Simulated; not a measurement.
# Be12Pd: one candidate structure, part 2 of 2

Aim: relax Be12Pd from this start, structure listed in a database for this formula (I4/mmm, No. 139), and see where it ends.

DFT PBE, scalar-relativistic, plane waves, PAW. Earlier steps stand in the parts before.

### Step 3. The relaxation

The input, input.yaml:

```yaml
crystal:
  lattice:
    - [-3.636577, 3.636577, 2.091104]
    - [3.636577, -3.636577, 2.091104]
    - [3.636577, 3.636577, -2.091104]
  atoms:
    - { symbol: Be, position: [0.0, 0.0, 0.5] }
    - { symbol: Be, position: [0.5, 0.0, 0.0] }
    - { symbol: Be, position: [0.0, 0.5, 0.0] }
    - { symbol: Be, position: [0.5, 0.5, 0.5] }
    - { symbol: Be, position: [0.651763, 0.0, 0.651763] }
    - { symbol: Be, position: [0.0, 0.651763, 0.651763] }
    - { symbol: Be, position: [0.0, 0.348237, 0.348237] }
    - { symbol: Be, position: [0.348237, 0.0, 0.348237] }
    - { symbol: Be, position: [0.725524, 0.5, 0.225524] }
    - { symbol: Be, position: [0.5, 0.725524, 0.225524] }
    - { symbol: Be, position: [0.5, 0.274476, 0.774476] }
    - { symbol: Be, position: [0.274476, 0.5, 0.774476] }
    - { symbol: Pd, position: [0.0, 0.0, 0.0] }
basis:
  ecutwfc: 420
kpoints:
  mp_grid: { grid: [10, 10, 10] }
hamiltonian:
  xc: pbe
scf:
  occupations: { method: gaussian, width: 0.1 }
output:
  forces: true
  stress: true
  eigenvalues: true
relax:
  adjacent_minimum: "off"
  f_tol: 0.01
  max_steps: 80
  cell: { stress_tol: 0.05 }
```

Launch:

```console
> dft run input.yaml --threads 1 --pin off --max-ram 2560MiB --backend cpu --events-out ev --progress --plain --runs-dir out
```

Standard output:

```text
Warning: RAYON_NUM_THREADS=1 ignored (pool sized by the plan → 1); use --threads N
Engine: dft, aarch64-unknown-linux-gnu
Pseudopotentials: kind: paw
Pseudopotential: Be, paw, valence charge 2, recommended cutoff 420 eV (normal), Be.paw
Pseudopotential: Pd, paw, valence charge 18, recommended cutoff 420 eV (normal), Pd.paw
Functional definition: PBE
  parameter kappa = 0.804
  parameter beta = 0.06672455060314922
  exchange = pbe_x(kappa = kappa, mu = beta*pi^2/3)
  correlation = pbe_c(beta = beta)
Crystal: 13 atoms, lattice volume = 110.617 Å³
Basis set: ecut = 420 eV, 2111 PW (Γ), exchange–correlation on 80×80×80 points (8 copies of the dense FFT grid, shifted against one another)
Bands: 34, of which v1, the nominal top of the filled ones, is band 21 counted from 1 (20 counted from 0)
Symmetry: 16 space group operations
Space group: I4/mmm (ITA 139), of the structure as read, at distance tolerance 4.8e-5 Å
k-points: 102 of 1000
Non-local potential: Be, projectors of the file, l = 0: 2, l = 1: 2, l = 2: 1
Non-local potential: Pd, projectors of the file, l = 0: 2, l = 1: 2, l = 2: 2, l = 3: 1
PAW form: soft (Blöchl's): semilocal exchange-correlation on the pseudo side does not see the compensation charge
PAW one-centre angular grid: Be, 110 points (default); XC on 64 Gauss nodes
PAW one-centre angular grid: Pd, 590 points (default); XC on 64 Gauss nodes
Initial density: superposition of atomic densities (neutral atoms: chi_scale 0, normalization atom), corrected by the library's trained network
Initial wavefunctions: pseudopotential atomic-orbital guess
Functional: x = pbe(κ = 0.804, μ = 0.2195149727645171), c = pbe(β = 0.06672455060314922)
SCF iter   1: F=—  HF=-8086.868598 eV  |F-HF|=—  |Δ(HF+E_count)|=         —  Δρ=7.16e-3  dr2=1.07e-1  ethr=1.77e-3  ⟨swp⟩=8.0  Hψ=20245  notcnv=0  defer=97
preconditioner: auto → Kerker (q_TF=auto, 2.322 Å⁻¹)  [metal: Δε(μ)=0.023 eV  Ē_g=8.911 eV  σ=0.100 eV  W_gap=0.13  n_scr=16 (ndim 8)  ℏωp=20.6 eV  f_vac=0.000  D(μ)=1.75/eV (n_scr^D=4)]
SCF iter   2: F=—  HF=-8086.855729 eV  |F-HF|=—  |Δ(HF+E_count)|=   1.29e-2  Δρ=3.71e-3  dr2=3.51e-2  ethr=2.54e-4  ⟨swp⟩=1.0  Hψ=4284  notcnv=0  defer=125
SCF iter   3: F=—  HF=-8086.848197 eV  |F-HF|=—  |Δ(HF+E_count)|=   7.53e-3  Δρ=7.01e-4  dr2=1.75e-3  ethr=8.36e-5  ⟨swp⟩=2.0  Hψ=3720  notcnv=0  defer=125
SCF iter   4: F=—  HF=-8086.847811 eV  |F-HF|=—  |Δ(HF+E_count)|=   3.85e-4  Δρ=1.76e-4  dr2=3.56e-5  ethr=4.17e-6  ⟨swp⟩=2.3  Hψ=3954  notcnv=0  defer=125
SCF iter   5: F=—  HF=-8086.847538 eV  |F-HF|=—  |Δ(HF+E_count)|=   2.74e-4  Δρ=2.66e-5  dr2=9.95e-7  ethr=8.47e-8  ⟨swp⟩=2.1  Hψ=4283  notcnv=0  defer=125
SCF iter   6: F=-8086.847538 eV  HF=-8086.847538 eV  |F-HF|=8.91e-10  |Δ(HF+E_count)|=   1.99e-7  Δρ=2.13e-6  dr2=3.81e-9  ethr=2.38e-10  ⟨swp⟩=9.2  Hψ=16298  notcnv=0
SCF 1 converged in 6 iterations: F = -8086.847538 eV  dr2 = 3.81e-9
relax step   1: F+E_penalty+E_count = -8086.84753751 eV  Δ(F+E_penalty+E_count) = +0.000e0 eV  max|allowed force component| = 3.345e-2 eV/Å  Δτ_max = 0.0000 Å  P = -0.041 GPa  Ω = 110.617 Å³  (6 SCF iters, dr2 threshold 1.00e-7 eV, accepted)
Crystal: 13 atoms, lattice volume = 110.581 Å³
Initial density: handed on by an earlier stage of this run
Initial wavefunctions: those handed on with the density
iter 1 solved again at ethr=1.51e-6 eV; its pass at ethr=3.10e-3 eV (dr2=6.34e-4 eV) is discarded
SCF iter   1: F=—  HF=-8086.848909 eV  |F-HF|=—  |Δ(HF+E_count)|=         —  Δρ=4.94e-4  dr2=6.24e-4  ethr=1.51e-6  ⟨swp⟩=2.6  Hψ=14235  notcnv=0
preconditioner: auto → Kerker (q_TF=auto, 2.322 Å⁻¹)  [metal: Δε(μ)=0.016 eV  Ē_g=8.944 eV  σ=0.100 eV  W_gap=0.09  n_scr=16 (ndim 8)  ℏωp=20.6 eV  f_vac=0.000  D(μ)=1.71/eV (n_scr^D=4)]
SCF iter   2: F=—  HF=-8086.848567 eV  |F-HF|=—  |Δ(HF+E_count)|=   3.42e-4  Δρ=2.59e-4  dr2=1.90e-4  ethr=1.49e-6  ⟨swp⟩=1.0  Hψ=3468  notcnv=0
SCF iter   3: F=—  HF=-8086.848525 eV  |F-HF|=—  |Δ(HF+E_count)|=   4.27e-5  Δρ=4.88e-5  dr2=6.42e-6  ethr=4.52e-7  ⟨swp⟩=1.3  Hψ=3635  notcnv=0
iter 4 did not close the SCF: its close was put off for the readings that it lacked (scf_convergence_deferred on its scf_iter line)
SCF iter   4: F=-8086.848523 eV  HF=-8086.848523 eV  |F-HF|=3.62e-7  |Δ(HF+E_count)|=   1.72e-6  Δρ=1.26e-5  dr2=4.61e-7  ethr=1.53e-8  ⟨swp⟩=1.9  Hψ=4897  notcnv=0
iter 5 did not close the SCF: its close was put off for the readings that it lacked (scf_convergence_deferred on its scf_iter line)
SCF iter   5: F=-8086.848523 eV  HF=-8086.848523 eV  |F-HF|=2.64e-8  |Δ(HF+E_count)|=   1.24e-7  Δρ=4.86e-6  dr2=4.16e-8  ethr=1.10e-9  ⟨swp⟩=2.3  Hψ=4961  notcnv=0
SCF iter   6: F=-8086.848523 eV  HF=-8086.848523 eV  |F-HF|=9.68e-10  |Δ(HF+E_count)|=   1.13e-8  Δρ=8.54e-7  dr2=1.06e-9  ethr=9.91e-11  ⟨swp⟩=2.4  Hψ=10502  notcnv=0
the search or the solves at the SCF's close seem to have found levels that the self-consistency loop had missed (the run counts 1). By its estimate they hold under 1e-12 electrons; where the run keeps them, the occupations were computed again with them
SCF 2 converged in 6 iterations: F = -8086.848523 eV  dr2 = 1.06e-9
relax step   2: F+E_penalty+E_count = -8086.84852277 eV  Δ(F+E_penalty+E_count) = -9.853e-4 eV  max|allowed force component| = 1.722e-2 eV/Å  Δτ_max = 0.0017 Å  P = -0.002 GPa  Ω = 110.581 Å³  energy of the carried Pulay correction = +9.498e-6 eV  (6 SCF iters, dr2 threshold 9.68e-7 eV, accepted)
Crystal: 13 atoms, lattice volume = 110.572 Å³
iter 1 solved again at ethr=3.30e-7 eV; its pass at ethr=3.10e-3 eV (dr2=1.39e-4 eV) is discarded
SCF iter   1: F=—  HF=-8086.848889 eV  |F-HF|=—  |Δ(HF+E_count)|=         —  Δρ=2.07e-4  dr2=1.38e-4  ethr=3.30e-7  ⟨swp⟩=1.5  Hψ=11836  notcnv=0
preconditioner: auto → Kerker (q_TF=auto, 2.322 Å⁻¹)  [metal: Δε(μ)=0.019 eV  Ē_g=8.946 eV  σ=0.100 eV  W_gap=0.11  n_scr=16 (ndim 8)  ℏωp=20.6 eV  f_vac=0.000  D(μ)=1.71/eV (n_scr^D=4)]
SCF iter   2: F=—  HF=-8086.848869 eV  |F-HF|=—  |Δ(HF+E_count)|=   1.99e-5  Δρ=1.18e-4  dr2=5.01e-5  ethr=3.29e-7  ⟨swp⟩=1.0  Hψ=3468  notcnv=0
SCF iter   3: F=—  HF=-8086.848600 eV  |F-HF|=—  |Δ(HF+E_count)|=   2.69e-4  Δρ=1.24e-5  dr2=3.91e-7  ethr=1.19e-7  ⟨swp⟩=2.4  Hψ=4441  notcnv=0
SCF iter   4: F=—  HF=-8086.848598 eV  |F-HF|=—  |Δ(HF+E_count)|=   1.85e-6  Δρ=5.01e-6  dr2=4.46e-8  ethr=9.30e-10  ⟨swp⟩=1.8  Hψ=4222  notcnv=0
iter 5 did not close the SCF: its close was put off for the readings that it lacked (scf_convergence_deferred on its scf_iter line)
SCF iter   5: F=-8086.848598 eV  HF=-8086.848598 eV  |F-HF|=1.35e-9  |Δ(HF+E_count)|=   1.25e-8  Δρ=8.61e-7  dr2=1.53e-9  ethr=1.06e-10  ⟨swp⟩=2.6  Hψ=5492  notcnv=0
SCF iter   6: F=-8086.848598 eV  HF=-8086.848598 eV  |F-HF|=7.28e-12  |Δ(HF+E_count)|=  3.18e-10  Δρ=1.25e-7  dr2=1.34e-11  ethr=3.64e-12  ⟨swp⟩=2.4  Hψ=9393  notcnv=0
SCF 3 converged in 6 iterations: F = -8086.848598 eV  dr2 = 1.34e-11
relax step   3: F+E_penalty+E_count = -8086.84859810 eV  Δ(F+E_penalty+E_count) = -7.533e-5 eV  max|allowed force component| = 4.105e-3 eV/Å  Δτ_max = 0.0015 Å  P = +0.002 GPa  Ω = 110.572 Å³  energy of the carried Pulay correction = +1.206e-5 eV  (6 SCF iters, dr2 threshold 1.85e-8 eV, accepted)
Initial wavefunctions: pseudopotential atomic-orbital guess (no wavefunctions were taken with the density)
iter 1 solved again at ethr=1.55e-7 eV; its pass at ethr=3.10e-3 eV (dr2=6.52e-5 eV) is discarded
SCF iter   1: F=—  HF=-8086.848833 eV  |F-HF|=—  |Δ(HF+E_count)|=         —  Δρ=2.68e-5  dr2=1.94e-8  ethr=1.55e-7  ⟨swp⟩=3.0  Hψ=28183  notcnv=0
eigensolver tolerance schedule: the retry pair's looser diagonalisation over-reported the residual by 3354.49 of it (diagonalisation noise at 0.20 of the residual, at the tolerance the schedule requests for it); recorded, not acted on — ethr = c·dr2/N_el stays at c = 1.0e-1
preconditioner: auto → Kerker (q_TF=auto, 2.322 Å⁻¹)  [metal: Δε(μ)=0.015 eV  Ē_g=8.947 eV  σ=0.100 eV  W_gap=0.08  n_scr=16 (ndim 8)  ℏωp=20.6 eV  f_vac=0.000  D(μ)=1.71/eV (n_scr^D=4)]
SCF iter   2: F=—  HF=-8086.848578 eV  |F-HF|=—  |Δ(HF+E_count)|=   2.55e-4  Δρ=1.35e-5  dr2=4.80e-9  ethr=4.62e-11  ⟨swp⟩=2.5  Hψ=5563  notcnv=0
SCF iter   3: F=—  HF=-8086.848578 eV  |F-HF|=—  |Δ(HF+E_count)|=   2.95e-7  Δρ=1.45e-6  dr2=3.15e-10  ethr=1.14e-11  ⟨swp⟩=1.1  Hψ=3478  notcnv=0
iter 4 did not close the SCF: its close was put off for the readings that it lacked (scf_convergence_deferred on its scf_iter line)
SCF iter   4: F=-8086.848578 eV  HF=-8086.848578 eV  |F-HF|=1.82e-12  |Δ(HF+E_count)|=   2.98e-9  Δρ=1.53e-7  dr2=2.16e-11  ethr=1.00e-12  ⟨swp⟩=2.0  Hψ=4838  notcnv=0
iter 5 did not close the SCF: its close was put off for the readings that it lacked (scf_convergence_deferred on its scf_iter line)
SCF iter   5: F=-8086.848578 eV  HF=-8086.848578 eV  |F-HF|=5.46e-12  |Δ(HF+E_count)|=  1.27e-11  Δρ=6.81e-8  dr2=6.06e-12  ethr=1.00e-12  ⟨swp⟩=1.0  Hψ=3468  notcnv=0
iter 6 did not close the SCF: its close was put off for the readings that it lacked (scf_convergence_deferred on its scf_iter line)
SCF iter   6: F=-8086.848578 eV  HF=-8086.848578 eV  |F-HF|=3.64e-12  |Δ(HF+E_count)|=  1.82e-12  Δρ=1.25e-8  dr2=2.86e-13  ethr=1.00e-12  ⟨swp⟩=1.0  Hψ=3468  notcnv=0
iter 7 did not close the SCF: its close was put off for the readings that it lacked (scf_convergence_deferred on its scf_iter line)
SCF iter   7: F=-8086.848578 eV  HF=-8086.848578 eV  |F-HF|=1.82e-12  |Δ(HF+E_count)|=    0.00e0  Δρ=4.06e-9  dr2=3.02e-14  ethr=1.00e-12  ⟨swp⟩=1.0  Hψ=3468  notcnv=0
SCF iter   8: F=-8086.848578 eV  HF=-8086.848578 eV  |F-HF|=9.09e-13  |Δ(HF+E_count)|=  9.09e-13  Δρ=9.04e-10  dr2=1.43e-15  ethr=1.00e-12  ⟨swp⟩=1.2  Hψ=7557  notcnv=0
SCF 4 converged in 8 iterations: F = -8086.848578 eV  dr2 = 1.43e-15
relax step   4: F+E_penalty+E_count = -8086.84857844 eV  Δ(F+E_penalty+E_count) = +1.966e-5 eV  max|allowed force component| = 4.107e-3 eV/Å  Δτ_max = 0.0000 Å  P = +0.002 GPa  Ω = 110.572 Å³  stress off target by 1.23e-2 GPa  SCF on the basis re-selected at this cell (its energy is not comparable with the rows above)  (8 SCF iters)
basis re-selected at this cell: Δ(F+E_penalty+E_count) = +1.966e-5 eV, ΔP = -0.000 GPa vs the last step (what re-selecting the basis moved, of the pressure what is left beyond the Pulay correction that the steps carried, after the strain that the cell walked since its last selection, with what the two solves' SCF thresholds leave and, on support functions, any second-order correction that the steps lacked; it is no measure of the basis error at this ecutwfc). This SCF's stress stands 1.23e-2 GPa from its target on what of the cell is left free (relax.cell.stress_tol is 5.00e-2 GPa) and its largest allowed force component is 4.11e-3 eV/Å (relax.f_tol is 1.00e-2 eV/Å): within both
SCF converged after 8 iterations
Free energy (F): -8086.848578 eV
Harris-Foulkes:  -8086.848578 eV  (|F-HF|=9.09e-13)
Internal energy: -8086.840021 eV  (E = F + TS)
E sigma→0 (E₀):  -8086.844300 eV
Entropy (-TS):   -0.008557 eV (-0.658 meV/atom)
Fermi energy:    9.788227 eV
--- Per-component energies (eV) ---
  E_band       = -234.898824
  E_kinetic    = 762.565722
  E_local      = -3330.000384  (includes V_loc(G=0)·N_el)
  E_nonlocal   = 270.121665
  E_hartree    = 1434.470127
  E_xc         = -406.267776
  E_vxc        = -461.603868  (∫ρ·V_xc dr)
  E_paw        = -4464.222347  (= ΣΔE_a)
  E_vpaw       = -344.922423  (= ΣTr[D̂ρ^β])
  E_aug_tail   = 0.000207  (compensation charges beyond the density's cutoff)
  E_ewald      = -2353.507236
  E_smearing   = -0.008557  (= −TS)
  E_closure    = 0.000000  (closes the sum)
  Σ components = -8086.848578   (vs F -8086.848578, Δ=0.00e0)
--- Forces (eV/Å), atoms counted from 1 ---
  atom   1  Be     0.00000000     0.00000000     0.00000000
  atom   2  Be     0.00000000     0.00000000     0.00000000
  atom   3  Be     0.00000000    -0.00000000     0.00000000
  atom   4  Be     0.00000000     0.00000000    -0.00000000
  atom   5  Be     0.00000000    -0.00410668     0.00000000
  atom   6  Be    -0.00410668     0.00000000     0.00000000
  atom   7  Be     0.00410668     0.00000000     0.00000000
  atom   8  Be     0.00000000     0.00410668     0.00000000
  atom   9  Be    -0.00000000    -0.00060487     0.00000000
  atom  10  Be    -0.00060487    -0.00000000     0.00000000
  atom  11  Be     0.00060487     0.00000000     0.00000000
  atom  12  Be     0.00000000     0.00060487     0.00000000
  atom  13  Pd    -0.00000000     0.00000000    -0.00000000
  max |Σ_I F_I| component: 6.94e-18 eV/Å
--- Stress (GPa, compression-positive) ---
        0.009456       0.000000      -0.000000
        0.000000       0.009456      -0.000000
        0.000000       0.000000      -0.012258
  P = ⅓ Tr σ = 0.0022 GPa (0.022 kbar)
--- Band table (eV; the first three rows and the last of 102) ---
  k-point 0: bands = ["-76.0715", "-41.7763", "-41.7763", "-41.7737", "-1.2344", "2.0887", "3.1527", "3.1527", "3.4038", "4.8949", "4.9466", "4.9466", "5.1695", "5.7797", "5.7797", "5.9343", "6.4052", "6.4052", "6.6224", "7.6987", "8.7613", "9.3144", "9.3144", "10.9710", "12.4666", "12.8772", "14.6104", "15.4197", "15.4414", "15.7814", "15.8861", "15.8861", "17.2942", "18.0655"]
  k-point 1: bands = ["-76.0715", "-41.7763", "-41.7763", "-41.7737", "-1.1905", "1.8972", "2.8822", "3.1633", "3.8958", "4.8476", "4.8633", "4.9619", "5.0717", "5.7998", "5.8967", "6.0607", "6.1029", "6.3878", "6.8920", "7.5410", "8.8464", "9.2985", "9.5467", "11.1101", "12.5399", "12.9385", "14.4189", "14.6751", "15.3325", "15.6848", "15.9635", "16.3719", "17.0803", "18.0200"]
  k-point 2: bands = ["-76.0715", "-41.7763", "-41.7763", "-41.7737", "-1.0593", "1.4052", "2.8648", "3.1930", "4.3201", "4.7001", "4.7295", "5.0049", "5.0544", "5.6050", "5.8521", "6.2817", "6.3403", "6.3436", "7.1804", "7.2272", "9.0732", "9.2516", "10.0813", "11.3816", "12.7549", "13.1758", "13.7675", "14.0146", "15.0076", "15.3565", "16.0046", "16.3062", "16.8087", "17.5889"]
  k-point 101: bands = ["-76.0715", "-41.7763", "-41.7763", "-41.7737", "0.6228", "0.8392", "0.8392", "1.4499", "4.2690", "4.8576", "4.9218", "5.0077", "5.0077", "5.2941", "5.8296", "6.4657", "6.8311", "9.3236", "9.3236", "9.9738", "9.9738", "10.4992", "10.6108", "10.7791", "11.9518", "11.9518", "12.1308", "12.8633", "13.4849", "13.5262", "13.5262", "14.3375", "15.2114", "15.2114"]
--- Relaxed structure (3 steps of the walk, 3 accepted, 1 SCFs on fresh bases) ---
  F+E_penalty+E_count = -8086.84857844 eV   max|allowed force component| = 4.107e-3 eV/Å   (the final SCF, on the basis selected at the relaxed cell)
  cell:  # Å, volume = 110.5719 Å³
    - [-3.6317819101175606, 3.6317819101175606, 2.095777850511179]
    - [3.6317819101175606, -3.6317819101175606, 2.095777850511179]
    - [3.6317819101175606, 3.6317819101175606, -2.095777850511179]
  atoms:
    - { symbol: Be, position: [0.0, 0.0, 0.5] }
    - { symbol: Be, position: [0.5, 0.0, 0.0] }
    - { symbol: Be, position: [0.0, 0.5, 0.0] }
    - { symbol: Be, position: [0.5, 0.5, 0.5] }
    - { symbol: Be, position: [0.651321193263179, -1.146685016077936e-21, 0.651321193263179] }
    - { symbol: Be, position: [1.1466850160778964e-21, 0.651321193263179, 0.651321193263179] }
    - { symbol: Be, position: [1.1466850160778947e-21, 0.3486788067368209, 0.3486788067368209] }
    - { symbol: Be, position: [0.3486788067368209, -1.1466850160779269e-21, 0.3486788067368209] }
    - { symbol: Be, position: [0.7254522813544915, 0.4999999999999999, 0.22545228135449163] }
    - { symbol: Be, position: [0.4999999999999999, 0.7254522813544915, 0.22545228135449163] }
    - { symbol: Be, position: [0.49999999999999994, 0.27454771864550837, 0.7745477186455084] }
    - { symbol: Be, position: [0.27454771864550837, 0.49999999999999994, 0.7745477186455084] }
    - { symbol: Pd, position: [1.146685016077883e-21, -1.1466850160778614e-21, 3.3666158207550314e-35] }
```

Wall time 1.7 min (1 thread of Arm Neoverse V1, shared host); peak memory 0.58 GiB.

The steps of the relaxation:

```csv
step,energy from step 1 (eV/cell),largest force component (eV/Å),pressure (GPa),volume (Å³)
1,0.0000,0.0335,-0.04,110.62
2,-0.0010,0.0172,0.00,110.58
3,-0.0011,0.0041,0.00,110.57
4,-0.0010,0.0041,0.00,110.57
```

Step 1 is the start. Step 4 repeats the geometry before it on a plane-wave basis chosen anew for that cell, so its energy need not be comparable with the rows above.

Lengths and angles in the start's conventional setting:

|  | before | after | change |
| --- | --- | --- | --- |
| a (Å) | 7.273 | 7.264 | -0.1 % |
| b (Å) | 7.273 | 7.264 | -0.1 % |
| c (Å) | 4.182 | 4.192 | +0.2 % |
| volume (Å³/atom) | 8.51 | 8.51 | 0.0 % |
| shortest distance (Å) | 2.091 | 2.096 | +0.2 % |
| space group (0.01 Å) | I4/mmm | I4/mmm | same |

Forces and stress were held to the start's 16 operations: a distortion of lower symmetry was not tested.

### Step 4. Results

This closing draws on all 2 parts.

Formation energies count from the elements, computed with the same settings in runs not shown here.

| quantity | value |
| --- | --- |
| cell (conventional) | a = 7.264 Å, b = 7.264 Å, c = 4.192 Å, α = 90.00°, β = 90.00°, γ = 90.00° |
| space group | I4/mmm (No. 139) |
| volume | 8.51 Å³/atom |
| gap on the mesh | none (metal) |
| formation energy from the elements | -0.063 eV/atom |

**Reading.** The space group stayed I4/mmm, and from the first guess the volume stayed at 8.51 Å³/atom. With -0.06 eV/atom it lies under the elements, which doesn't yet make it stable against other compounds of them.
